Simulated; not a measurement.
# HfO2: P on a Hf site, part 2 of 4

Aim: put P on a Hf site into a supercell of HfO2 (Fm-3m host), relax it, and see where its spin, its levels and any extra charge sit.

DFT PBE, scalar-relativistic, plane waves, PAW.

**3. Relaxing the defect cell**

Atoms within 3.2 Å of the site are nudged at random by about 0.03 Å, and the nearest get small starting moments, so that symmetry and spin can break.

input.yaml: that of step 2 with these lines changed.

```diff
@@ -6,3 +6,3 @@
   atoms:
-    - { symbol: Hf, position: [0.0, 0.0, 0.0] }
+    - { symbol: P, position: [0.0048621321, -0.0035317482, 0.001333422], spin: 0.5 }
     - { symbol: Hf, position: [0.666667, 0.333333, 0.333333] }
@@ -18,9 +18,9 @@
     - { symbol: Hf, position: [0.833333, 0.666667, 0.666667] }
-    - { symbol: O, position: [0.791667, 0.333333, 0.083333] }
+    - { symbol: O, position: [0.7905090761, 0.3288235398, 0.0904922555], spin: 0.5 }
     - { symbol: O, position: [0.458333, 0.666667, 0.416667] }
-    - { symbol: O, position: [0.125, 0.0, 0.75] }
-    - { symbol: O, position: [0.291667, 0.833333, 0.083333] }
+    - { symbol: O, position: [0.1262543248, -0.0053290634, 0.7517196305], spin: 0.5 }
+    - { symbol: O, position: [0.287768481, 0.8317234808, 0.0889332274], spin: 0.5 }
     - { symbol: O, position: [0.958333, 0.166667, 0.416667] }
     - { symbol: O, position: [0.625, 0.5, 0.75] }
-    - { symbol: O, position: [0.791667, 0.833333, 0.083333] }
+    - { symbol: O, position: [0.7847762478, 0.8384994783, 0.0807171929], spin: 0.5 }
     - { symbol: O, position: [0.458333, 0.166667, 0.416667] }
@@ -35,9 +35,11 @@
     - { symbol: O, position: [0.541667, 0.833333, 0.583333] }
-    - { symbol: O, position: [0.208333, 0.166667, 0.916667] }
+    - { symbol: O, position: [0.2069921858, 0.1716006361, 0.9184313629], spin: 0.5 }
     - { symbol: O, position: [0.375, 0.5, 0.25] }
     - { symbol: O, position: [0.041667, 0.833333, 0.583333] }
-    - { symbol: O, position: [0.708333, 0.166667, 0.916667] }
-    - { symbol: O, position: [0.875, 0.0, 0.25] }
+    - { symbol: O, position: [0.7061990966, 0.1733515104, 0.9113263464], spin: 0.5 }
+    - { symbol: O, position: [0.870805181, -0.0025993902, 0.2513023807], spin: 0.5 }
     - { symbol: O, position: [0.541667, 0.333333, 0.583333] }
-    - { symbol: O, position: [0.208333, 0.666667, 0.916667] }
+    - { symbol: O, position: [0.2099249982, 0.6694166451, 0.9120730996], spin: 0.5 }
+magnetization:
+  spin_polarized: true
 basis:
@@ -55,5 +57,10 @@
   stress: false
-  eigenvalues: true
+  eigenvalues: false
   bader: false
-  write_density: true
+  write_density: false
   volumetric_format: npy
+  populations: true
+relax:
+  adjacent_minimum: "off"
+  max_steps: 30
+  f_tol: 0.05
```

On the command line:

```console
> dft run input.yaml --threads 4 --pin off --max-ram 10240MiB --backend cpu --events-out ev --progress --plain --runs-dir out
```

What it wrote:

```text
settings of this run that can trade accuracy for cost: output.eigenvalues: false. Do not mix this run's numbers with those of runs without the same settings; the input reference describes each key
Warning: RAYON_NUM_THREADS=4 ignored (pool sized by the plan → 4); use --threads N
Engine: dft, aarch64-unknown-linux-gnu
Pseudopotentials: kind: paw
Pseudopotential: P, paw, valence charge 5, recommended cutoff 420 eV (normal), P.paw
Pseudopotential: Hf, paw, valence charge 26, recommended cutoff 420 eV (normal), Hf.paw
Pseudopotential: O, paw, valence charge 6, recommended cutoff 420 eV (normal), O.paw
Functional definition: PBE
  parameter kappa = 0.804
  parameter beta = 0.06672455060314922
  exchange = pbe_x(kappa = kappa, mu = beta*pi^2/3)
  correlation = pbe_c(beta = beta)
Crystal: 36 atoms, lattice volume = 401.475 Å³
Basis set: ecut = 420 eV, 7857 PW (Γ), exchange–correlation on 100×100×128 points (8 copies of the dense FFT grid, shifted against one another)
Bands: 264, of which v1, the nominal top of the filled ones, is band 218 counted from 1 (217 counted from 0)
Symmetry: 1 space group operations
Space group: P1 (ITA 1), of the structure as read, at distance tolerance 7.4e-5 Å
Magnetic group: BNS 1.1 (UNI 1), of the structure as read, at distance tolerance 7.4e-5 Å
k-points: 8
Non-local potential: P, projectors of the file, l = 0: 2, l = 1: 2, l = 2: 2
Non-local potential: Hf, projectors of the file, l = 0: 3, l = 1: 2, l = 2: 2, l = 3: 3
Non-local potential: O, projectors of the file, l = 0: 2, l = 1: 2, l = 2: 1
PAW form: soft (Blöchl's): semilocal exchange-correlation on the pseudo side does not see the compensation charge
PAW one-centre angular grid: P, 110 points (default); XC on 64 Gauss nodes
PAW one-centre angular grid: Hf, 590 points (default); XC on 64 Gauss nodes
PAW one-centre angular grid: O, 110 points (default); XC on 64 Gauss nodes
Initial density: superposition of atomic densities (chi_scale 0.1, normalization cell, long waves kept (reshape's long-wave potential 0.48 eV rms))
Starting moments: Σ|m| = 4.5 μB on 9 of 36 sites
Initial wavefunctions: pseudopotential atomic-orbital guess
Functional: x = pbe(κ = 0.804, μ = 0.2195149727645171), c = pbe(β = 0.06672455060314922)
SCF iter   1: F=—  HF=-187369.081086 eV  |F-HF|=—  |Δ(HF+E_count)|=         —  Δρ=6.30e-2 (↑6.30e-2 ↓4.81e-2)  dr2=9.41e1  dr2_m=8.55e-1  M=0.508 μB ∫|m|=1.717 μB  β_m=0.30  ethr=3.10e-3  ⟨swp⟩=5.2  Hψ=12931  notcnv=0  defer=154
Mixer restart at iter 1: flushing history
preconditioner: auto → Kerker (q_TF=auto, 2.765 Å⁻¹)  [metal: Δε(μ)=0.038 eV  Ē_g=18.530 eV  σ=0.050 eV  W_gap=0.40  n_scr=148 (ndim 8)  ℏωp=37.7 eV  f_vac=0.004  D(μ)=5.79/eV (n_scr^D=26)]
spin=Collinear: Kerker preconditioning applied to the charge; magnetization (m = ρ↑ − ρ↓) channel mixes plain (no charge-response kernel on spin).
SCF iter   2: F=—  HF=-187359.097802 eV  |F-HF|=—  |Δ(HF+E_count)|=    9.98e0  Δρ=3.91e-2 (↑3.91e-2 ↓3.21e-2)  dr2=4.63e1  dr2_m=5.58e-1  M=0.500 μB ∫|m|=1.228 μB  β_m=0.51  ethr=3.10e-3  ⟨swp⟩=3.0  Hψ=8263  notcnv=0  defer=614
SCF iter   3: F=—  HF=-187360.316753 eV  |F-HF|=—  |Δ(HF+E_count)|=    1.22e0  Δρ=1.57e-2 (↑1.39e-2 ↓1.57e-2)  dr2=9.68e0  dr2_m=5.75e-2  M=0.500 μB ∫|m|=0.688 μB  β_m=0.59  ethr=3.10e-3  ⟨swp⟩=2.9  Hψ=5915  notcnv=0  defer=613
SCF iter   4: F=—  HF=-187360.735170 eV  |F-HF|=—  |Δ(HF+E_count)|=   4.18e-1  Δρ=6.78e-3 (↑6.78e-3 ↓6.58e-3)  dr2=2.05e0  dr2_m=1.50e-3  M=0.478 μB ∫|m|=0.549 μB  β_m=0.60  ethr=2.22e-3  ⟨swp⟩=2.8  Hψ=8108  notcnv=0  defer=652
SCF iter   5: F=—  HF=-187360.498584 eV  |F-HF|=—  |Δ(HF+E_count)|=   2.37e-1  Δρ=4.67e-3 (↑4.04e-3 ↓4.67e-3)  dr2=7.49e-1  dr2_m=2.71e-3  M=0.487 μB ∫|m|=0.514 μB  β_m=0.80  ethr=4.72e-4  ⟨swp⟩=3.4  Hψ=6859  notcnv=0  defer=646
SCF iter   6: F=—  HF=-187360.799991 eV  |F-HF|=—  |Δ(HF+E_count)|=   3.01e-1  Δρ=2.06e-3 (↑1.83e-3 ↓2.06e-3)  dr2=2.38e-1  dr2_m=1.35e-3  M=0.584 μB ∫|m|=0.598 μB  β_m=0.90  ethr=1.72e-4  ⟨swp⟩=2.6  Hψ=6076  notcnv=0  defer=641
SCF iter   7: F=—  HF=-187360.797827 eV  |F-HF|=—  |Δ(HF+E_count)|=         —  Δρ=1.36e-3 (↑1.28e-3 ↓1.36e-3)  dr2=1.02e-1  dr2_m=2.17e-4  M=0.639 μB ∫|m|=0.667 μB  β_m=0.90  ethr=5.47e-5  ⟨swp⟩=2.0  Hψ=7917  notcnv=0  defer=643
Mixer restart at iter 7: flushing history
SCF iter   8: F=—  HF=-187360.801089 eV  |F-HF|=—  |Δ(HF+E_count)|=   3.26e-3  Δρ=1.26e-3 (↑1.26e-3 ↓1.23e-3)  dr2=7.07e-2  dr2_m=3.15e-4  M=0.700 μB ∫|m|=0.729 μB  β_m=0.60  ethr=2.34e-5  ⟨swp⟩=2.4  Hψ=7845  notcnv=0  defer=643
SCF iter   9: F=—  HF=-187360.776757 eV  |F-HF|=—  |Δ(HF+E_count)|=   2.43e-2  Δρ=6.31e-4 (↑6.31e-4 ↓5.75e-4)  dr2=5.06e-2  dr2_m=2.04e-4  M=0.699 μB ∫|m|=0.729 μB  β_m=0.84  ethr=1.62e-5  ⟨swp⟩=2.2  Hψ=6722  notcnv=0  defer=637
SCF iter  10: F=—  HF=-187360.771491 eV  |F-HF|=—  |Δ(HF+E_count)|=   5.27e-3  Δρ=6.53e-4 (↑6.53e-4 ↓6.11e-4)  dr2=1.13e-2  dr2_m=2.00e-5  M=0.782 μB ∫|m|=0.821 μB  β_m=0.72  ethr=1.16e-5  ⟨swp⟩=2.0  Hψ=5480  notcnv=0  defer=638
SCF iter  11: F=—  HF=-187360.769213 eV  |F-HF|=—  |Δ(HF+E_count)|=   2.28e-3  Δρ=2.36e-4 (↑1.93e-4 ↓2.36e-4)  dr2=9.82e-4  dr2_m=3.43e-5  M=0.827 μB ∫|m|=0.869 μB  β_m=0.86  ethr=2.60e-6  ⟨swp⟩=2.2  Hψ=6399  notcnv=0  defer=639
SCF iter  12: F=—  HF=-187360.769717 eV  |F-HF|=—  |Δ(HF+E_count)|=   5.04e-4  Δρ=8.77e-5 (↑8.66e-5 ↓8.77e-5)  dr2=2.14e-4  dr2_m=1.53e-6  M=0.827 μB ∫|m|=0.871 μB  β_m=0.88  ethr=2.26e-7  ⟨swp⟩=2.2  Hψ=6566  notcnv=0  defer=635
SCF iter  13: F=—  HF=-187360.769777 eV  |F-HF|=—  |Δ(HF+E_count)|=   6.01e-5  Δρ=6.78e-5 (↑6.78e-5 ↓5.80e-5)  dr2=1.08e-4  dr2_m=9.49e-7  M=0.826 μB ∫|m|=0.872 μB  β_m=0.86  ethr=4.92e-8  ⟨swp⟩=2.0  Hψ=7657  notcnv=0  defer=635
SCF iter  14: F=—  HF=-187360.769782 eV  |F-HF|=—  |Δ(HF+E_count)|=   4.41e-6  Δρ=3.52e-5 (↑3.52e-5 ↓2.99e-5)  dr2=2.58e-5  dr2_m=9.18e-7  M=0.823 μB ∫|m|=0.868 μB  β_m=0.74  ethr=1.44e-8  ⟨swp⟩=3.0  Hψ=14887  notcnv=0
SCF iter  15: F=—  HF=-187360.769780 eV  |F-HF|=—  |Δ(HF+E_count)|=   1.97e-6  Δρ=2.55e-5 (↑1.80e-5 ↓2.55e-5)  dr2=7.60e-6  dr2_m=4.87e-7  M=0.819 μB ∫|m|=0.864 μB  β_m=0.87  ethr=5.92e-9  ⟨swp⟩=4.3  Hψ=12215  notcnv=0
SCF iter  16: F=-187360.769779 eV  HF=-187360.769780 eV  |F-HF|=1.53e-6  |Δ(HF+E_count)|=   5.76e-7  Δρ=1.35e-5 (↑1.12e-5 ↓1.35e-5)  dr2=2.78e-6  dr2_m=9.81e-8  M=0.818 μB ∫|m|=0.863 μB  ethr=1.75e-9  ⟨swp⟩=3.0  Hψ=8742  notcnv=0
SCF 1 converged in 16 iterations: F = -187360.769779 eV  dr2 = 2.78e-6
relax step   1: F+E_penalty+E_count = -187360.76977871 eV  Δ(F+E_penalty+E_count) = +0.000e0 eV  max|allowed force component| = 8.473e-1 eV/Å  Δτ_max = 0.0000 Å  (16 SCF iters, dr2 threshold 6.25e-5 eV, accepted)
[... from here on, the SCF cycles and remarks between the steps are left out ...]
relax step   2: F+E_penalty+E_count = -187360.96697096 eV  Δ(F+E_penalty+E_count) = -1.972e-1 eV  max|allowed force component| = 4.146e-1 eV/Å  Δτ_max = 0.0740 Å  (7 SCF iters, dr2 threshold 4.49e-5 eV, accepted)
relax step   3: F+E_penalty+E_count = -187361.04156179 eV  Δ(F+E_penalty+E_count) = -7.459e-2 eV  max|allowed force component| = 4.100e-1 eV/Å  Δτ_max = 0.0310 Å  (8 SCF iters, dr2 threshold 1.07e-5 eV, accepted)
relax step   4: F+E_penalty+E_count = -187361.17102437 eV  Δ(F+E_penalty+E_count) = -1.295e-1 eV  max|allowed force component| = 6.707e-1 eV/Å  Δτ_max = 0.0797 Å  (7 SCF iters, dr2 threshold 4.02e-5 eV, accepted)
relax step   5: F+E_penalty+E_count = -187361.43450955 eV  Δ(F+E_penalty+E_count) = -2.635e-1 eV  max|allowed force component| = 8.891e-1 eV/Å  Δτ_max = 0.0905 Å  (6 SCF iters, dr2 threshold 1.00e-4 eV, accepted)
relax step   6: F+E_penalty+E_count = -187361.87690110 eV  Δ(F+E_penalty+E_count) = -4.424e-1 eV  max|allowed force component| = 2.262e0 eV/Å  Δτ_max = 0.1943 Å  (7 SCF iters, dr2 threshold 1.00e-4 eV, accepted)
relax step   7: F+E_penalty+E_count = -187362.26221526 eV  Δ(F+E_penalty+E_count) = -3.853e-1 eV  max|allowed force component| = 1.060e0 eV/Å  Δτ_max = 0.0774 Å  (7 SCF iters, dr2 threshold 1.00e-4 eV, accepted)
relax step   8: F+E_penalty+E_count = -187362.95603877 eV  Δ(F+E_penalty+E_count) = -6.938e-1 eV  max|allowed force component| = 1.177e0 eV/Å  Δτ_max = 0.2000 Å  (7 SCF iters, dr2 threshold 1.00e-4 eV, accepted)
relax step   9: F+E_penalty+E_count = -187363.78740178 eV  Δ(F+E_penalty+E_count) = -8.314e-1 eV  max|allowed force component| = 1.323e0 eV/Å  Δτ_max = 0.1951 Å  (7 SCF iters, dr2 threshold 1.00e-4 eV, accepted)
relax step  10: F+E_penalty+E_count = -187364.77325030 eV  Δ(F+E_penalty+E_count) = -9.858e-1 eV  max|allowed force component| = 1.601e0 eV/Å  Δτ_max = 0.2000 Å  (7 SCF iters, dr2 threshold 1.00e-4 eV, accepted)
relax step  11: F+E_penalty+E_count = -187364.99113972 eV  Δ(F+E_penalty+E_count) = -2.179e-1 eV  max|allowed force component| = 9.319e-1 eV/Å  Δτ_max = 0.0832 Å  (6 SCF iters, dr2 threshold 1.00e-4 eV, accepted)
relax step  12: F+E_penalty+E_count = -187365.09172234 eV  Δ(F+E_penalty+E_count) = -1.006e-1 eV  max|allowed force component| = 7.839e-1 eV/Å  Δτ_max = 0.2000 Å  (7 SCF iters, dr2 threshold 1.00e-4 eV, accepted)
relax step  13: F+E_penalty+E_count = -187365.10324567 eV  Δ(F+E_penalty+E_count) = -1.152e-2 eV  max|allowed force component| = 6.399e-1 eV/Å  Δτ_max = 0.2000 Å  (7 SCF iters, dr2 threshold 1.00e-4 eV, accepted)
relax step  14: F+E_penalty+E_count = -187365.19653334 eV  Δ(F+E_penalty+E_count) = -9.329e-2 eV  max|allowed force component| = 4.877e-1 eV/Å  Δτ_max = 0.1693 Å  (6 SCF iters, dr2 threshold 1.00e-4 eV, accepted)
relax step  15: F+E_penalty+E_count = -187365.27369254 eV  Δ(F+E_penalty+E_count) = -7.716e-2 eV  max|allowed force component| = 9.295e-2 eV/Å  Δτ_max = 0.0875 Å  (5 SCF iters, dr2 threshold 1.00e-4 eV, accepted)
relax step  16: F+E_penalty+E_count = -187365.27798982 eV  Δ(F+E_penalty+E_count) = -4.297e-3 eV  max|allowed force component| = 4.079e-2 eV/Å  Δτ_max = 0.0226 Å  (8 SCF iters, accepted)
SCF converged after 8 iterations
Magnetization: 1.0000 μB (218.0000 up, 217.0000 down)
Absolute magnetization: 1.0531 μB (∫|ρ↑−ρ↓|, with the PAW one-centre terms)
Spin contamination: 0.0025 ħ² per cell (⟨S²⟩ above its minimum at these occupations)
Per-site moments (μB) at R_I (Å): [(0.1325564410514826, 0.6687941828259331), (0.0027245243600259113, 0.8306041743409202), (0.004139680425324386, 0.836644328194696), (0.004271969936897778, 0.8466586544148945), (0.0009261739068310111, 0.8571177204414449), (0.0005823818504470232, 0.8386739718472868), (0.003398697277054554, 0.8432045822265205), (0.0009196954160620798, 0.8342658826728349), (0.00029098048637761937, 0.8324409621524583), (0.007082605736222247, 0.8462345935178427), (0.000402455321281035, 0.8446441145213744), (0.0004143801041442697, 0.8272089697808189), (0.008430813007864918, 0.8306041743409202), (0.0002608156710999995, 0.836644328194696), (0.04995474738764356, 0.6687941828259331), (0.11164112250995045, 0.7050296608577166), (0.0006209781450176798, 0.859139364628339), (0.00021337849615862448, 0.8554927135251175), (0.12442468550498115, 0.7091675353411319), (0.0006484161916108066, 0.846015425193693), (0.00023937315080529729, 0.8272089697808189), (0.0003522595167065286, 0.8446441145213744), (0.0008121425256338607, 0.8400604092975746), (0.0004339915350498308, 0.8375272074218636), (0.0034613016866437405, 0.858204558029835), (0.0003990019766387969, 0.846597016059595), (0.013706880539544636, 0.8588848651952918), (0.0024345013386963886, 0.8606605375217052), (0.0009022341630603092, 0.8482635477710625), (0.0030209130980297385, 0.8324409621524583), (0.0005928312707436867, 0.8466586544148945), (0.0021162180717034657, 0.8535567122741022), (0.0023170359471526803, 0.8386739718472868), (0.006948159591772166, 0.8342658826728349), (0.0013123875914839431, 0.8507692188747031), (-0.00018525992298090295, 0.6912721211821143)]
Free energy (F): -187365.277990 eV
Harris-Foulkes:  -187365.277990 eV  (|F-HF|=1.35e-8)
Internal energy: -187365.277990 eV  (E = F + TS)
E sigma→0 (E₀):  -187365.277990 eV
Fermi energy:    17.185208 eV
--- Per-component energies (eV) ---
  E_band       = 126.072073
  E_kinetic    = 8936.299129
  E_local      = -68847.140010  (includes V_loc(G=0)·N_el)
  E_nonlocal   = -12487.791569
  E_hartree    = 31487.581043
  E_xc         = -5139.823806
  E_vxc        = -5258.982532  (∫ρ·V_xc dr)
  E_paw        = -80564.427660  (= ΣΔE_a)
  E_vpaw       = 14808.466478  (= ΣTr[D̂ρ^β])
  E_aug_tail   = 0.059668  (compensation charges beyond the density's cutoff)
  E_ewald      = -60750.034784
  E_smearing   = -0.000000  (= −TS)
  E_closure    = -0.000000  (closes the sum)
  Σ components = -187365.277990   (vs F -187365.277990, Δ=0.00e0)
--- Forces (eV/Å), atoms counted from 1 ---
  atom   1  P     -0.03476756     0.01699307    -0.01631517
  atom   2  Hf     0.00220520     0.00190861     0.01614625
  atom   3  Hf    -0.00638721     0.00386950    -0.00748002
  atom   4  Hf    -0.01159448     0.00507187     0.00015705
  atom   5  Hf    -0.00706562    -0.00683034    -0.01406041
  atom   6  Hf     0.00918681    -0.01018047     0.01132735
  atom   7  Hf    -0.00153154    -0.00229859    -0.01655790
  atom   8  Hf    -0.00113187    -0.00318119    -0.01602963
  atom   9  Hf    -0.00630263    -0.00026359    -0.00251850
  atom  10  Hf     0.01009012    -0.01578974    -0.00297407
  atom  11  Hf     0.00082078    -0.00836844     0.00826456
  atom  12  Hf     0.00653766    -0.00673912     0.01245130
  atom  13  O     -0.00435916     0.01623306    -0.00177887
  atom  14  O     -0.01176485    -0.00426065     0.00753507
  atom  15  O      0.01030742     0.01348470    -0.01491102
  atom  16  O     -0.00695294     0.04079787     0.01622414
  atom  17  O     -0.00004797    -0.00871516     0.01048227
  atom  18  O      0.00828534    -0.00419962     0.00391290
  atom  19  O     -0.00233872    -0.01102676     0.00491403
  atom  20  O     -0.00076616     0.00792826    -0.00736321
  atom  21  O     -0.00270052     0.01006451    -0.00510188
  atom  22  O      0.01608988     0.00777082    -0.00143408
  atom  23  O     -0.00204573    -0.00733533    -0.00469416
  atom  24  O      0.00204826    -0.00368362    -0.00094779
  atom  25  O     -0.00803040     0.00702591    -0.00069706
  atom  26  O     -0.00847366     0.00444684     0.00673414
  atom  27  O      0.00795292     0.00370258    -0.00251589
  atom  28  O      0.00567653    -0.00109237    -0.00415873
  atom  29  O     -0.01238986     0.00390988    -0.00065688
  atom  30  O      0.01384944    -0.00419714    -0.00867291
  atom  31  O      0.01064982    -0.00271196     0.00248913
  atom  32  O     -0.01022830     0.00151388     0.00193333
  atom  33  O     -0.00553532    -0.00101477     0.00837822
  atom  34  O     -0.00306307     0.00482283     0.01252610
  atom  35  O      0.00778571    -0.00931107     0.00419598
  atom  36  O      0.03599965    -0.03818718     0.00120444
  max |Σ_I F_I| component: 1.57e-4 eV/Å
--- Relaxed structure (16 steps of the walk, 16 accepted, 0 SCFs on fresh bases) ---
  F+E_penalty+E_count = -187365.27798982 eV   max|allowed force component| = 4.079e-2 eV/Å
  atoms:
    - { symbol: P, position: [0.06957353684430616, -0.1147936172050154, -0.024541545372898724] }
    - { symbol: Hf, position: [0.6973666611409316, 0.3172332335167478, 0.33331899992427755] }
    - { symbol: Hf, position: [0.34954186629830486, 0.6600871876407045, 0.6531488095067794] }
    - { symbol: Hf, position: [0.5190625025900196, 0.5027216069618297, 0.0031414492442090325] }
    - { symbol: Hf, position: [0.16606386938023085, 0.8416056489074534, 0.3473801330638019] }
    - { symbol: Hf, position: [0.8314798543768713, 0.17097384635032814, 0.6797446393062918] }
    - { symbol: Hf, position: [-0.01071628586108965, 0.4856294213974873, 0.022467384899875875] }
    - { symbol: Hf, position: [0.6637938593512672, 0.8572469123428402, 0.33309142303759914] }
    - { symbol: Hf, position: [0.34372762986787087, 0.17743379577256557, 0.6703447366329358] }
    - { symbol: Hf, position: [0.4872182397567346, 0.015942775891200453, -0.004707741911682154] }
    - { symbol: Hf, position: [0.15182885598613177, 0.3677125664616099, 0.343307244500183] }
    - { symbol: Hf, position: [0.8472955489680704, 0.6600151663751791, 0.6799162533853679] }
    - { symbol: O, position: [0.7692300513305012, 0.34009270527147045, 0.10788948188566132] }
    - { symbol: O, position: [0.43977006029809135, 0.6160560302974535, 0.4291754931644144] }
    - { symbol: O, position: [0.1066786499038041, -0.04546245921266323, 0.7996357078334442] }
    - { symbol: O, position: [0.2970702704249417, 0.8533546995734765, 0.012693183406328301] }
    - { symbol: O, position: [0.9825211934998855, 0.18678177015333527, 0.3984969734368745] }
    - { symbol: O, position: [0.6194351625780888, 0.5421820752119828, 0.7346743195518315] }
    - { symbol: O, position: [0.8294425137881009, 0.8551947067421831, 0.051113125818245286] }
    - { symbol: O, position: [0.45076666093294754, 0.2111818825764102, 0.3878847895944211] }
    - { symbol: O, position: [0.14059392271367627, 0.5208945381647908, 0.7213603682295151] }
    - { symbol: O, position: [0.26237321574498557, 0.2891084570856775, 0.12132669746555727] }
    - { symbol: O, position: [0.936319975983349, 0.6573873610966199, 0.4510911115629791] }
    - { symbol: O, position: [0.628379812627843, -0.03403370797959726, 0.7514049273162846] }
    - { symbol: O, position: [0.42883367887638135, -0.08465040258157441, 0.23075668935174348] }
    - { symbol: O, position: [0.05190631587939846, 0.29578248663757767, 0.6108716312562874] }
    - { symbol: O, position: [0.7294792714421422, 0.644258901820299, 0.9284977431320984] }
    - { symbol: O, position: [0.8519806267215065, 0.5433352878227399, 0.25433091915616673] }
    - { symbol: O, position: [0.4737622438379422, 0.887188366708098, 0.5585665017819553] }
    - { symbol: O, position: [0.22460562843586954, 0.21591061493005603, 0.8962462335420579] }
    - { symbol: O, position: [0.3032053660822231, 0.5691944228474628, 0.221982875730852] }
    - { symbol: O, position: [0.03967943376191352, 0.8718998357228841, 0.5808927628366136] }
    - { symbol: O, position: [0.6437785356998597, 0.21644110899578478, 0.9027372382667591] }
    - { symbol: O, position: [0.875910442586921, -0.01768987610561673, 0.28654592379052757] }
    - { symbol: O, position: [0.569316167029892, 0.30261512486458236, 0.5939114995510062] }
    - { symbol: O, position: [0.2168163845200846, 0.6231226136436354, 0.9376309340216338] }
--- Löwdin populations: 36 sites ---
  site symbol       q [e]    m [muB]
     0      P      3.3356     0.5481
     1     Hf     24.5756     0.0089
     2     Hf     24.5796     0.0171
     3     Hf     24.5651     0.0137
     4     Hf     24.5668     0.0019
     5     Hf     24.5601     0.0017
     6     Hf     24.5521     0.0124
     7     Hf     24.5528     0.0025
     8     Hf     24.5557     0.0005
     9     Hf     24.5612     0.0213
    10     Hf     24.5831     0.0018
    11     Hf     24.5945     0.0016
    12      O      6.6502     0.0049
    13      O      6.6576     0.0004
    14      O      6.7166     0.0452
    15      O      6.6886     0.1171
    16      O      6.6755     0.0006
    17      O      6.6895     0.0002
    18      O      6.7179     0.1324
    19      O      6.6918     0.0007
    20      O      6.6470     0.0002
    21      O      6.6552     0.0006
    22      O      6.6662     0.0009
    23      O      6.6739     0.0005
    24      O      6.6758     0.0039
    25      O      6.6853     0.0005
    26      O      6.6676     0.0130
    27      O      6.6649     0.0026
    28      O      6.6794     0.0007
    29      O      6.6208     0.0034
    30      O      6.6701     0.0007
    31      O      6.6623     0.0018
    32      O      6.6414     0.0028
    33      O      6.6421     0.0049
    34      O      6.6564     0.0019
    35      O      6.7066    -0.0004
  spilling = 0.003023 (of n_electrons = 435.000000)
settings of this run that can trade accuracy for cost: output.eigenvalues: false. Do not mix this run's numbers with those of runs without the same settings; the input reference describes each key
```


```csv
step,energy from step 1 (eV),largest force component (eV/Å)
1,0.000,0.847
2,-0.197,0.415
3,-0.272,0.410
4,-0.401,0.671
5,-0.665,0.889
6,-1.107,2.262
7,-1.492,1.060
8,-2.186,1.177
9,-3.018,1.323
10,-4.003,1.601
11,-4.221,0.932
12,-4.322,0.784
13,-4.333,0.640
14,-4.427,0.488
15,-4.504,0.093
16,-4.508,0.041
```

(Continued in part 3 of 4.)

Timing: 5 timed runs behind this (inputs of 36 atoms) took 14 s to 14 min of wall time each (median 2.9 min), on 4 threads of Arm Neoverse V1. The machines were shared, and the program was a development build.
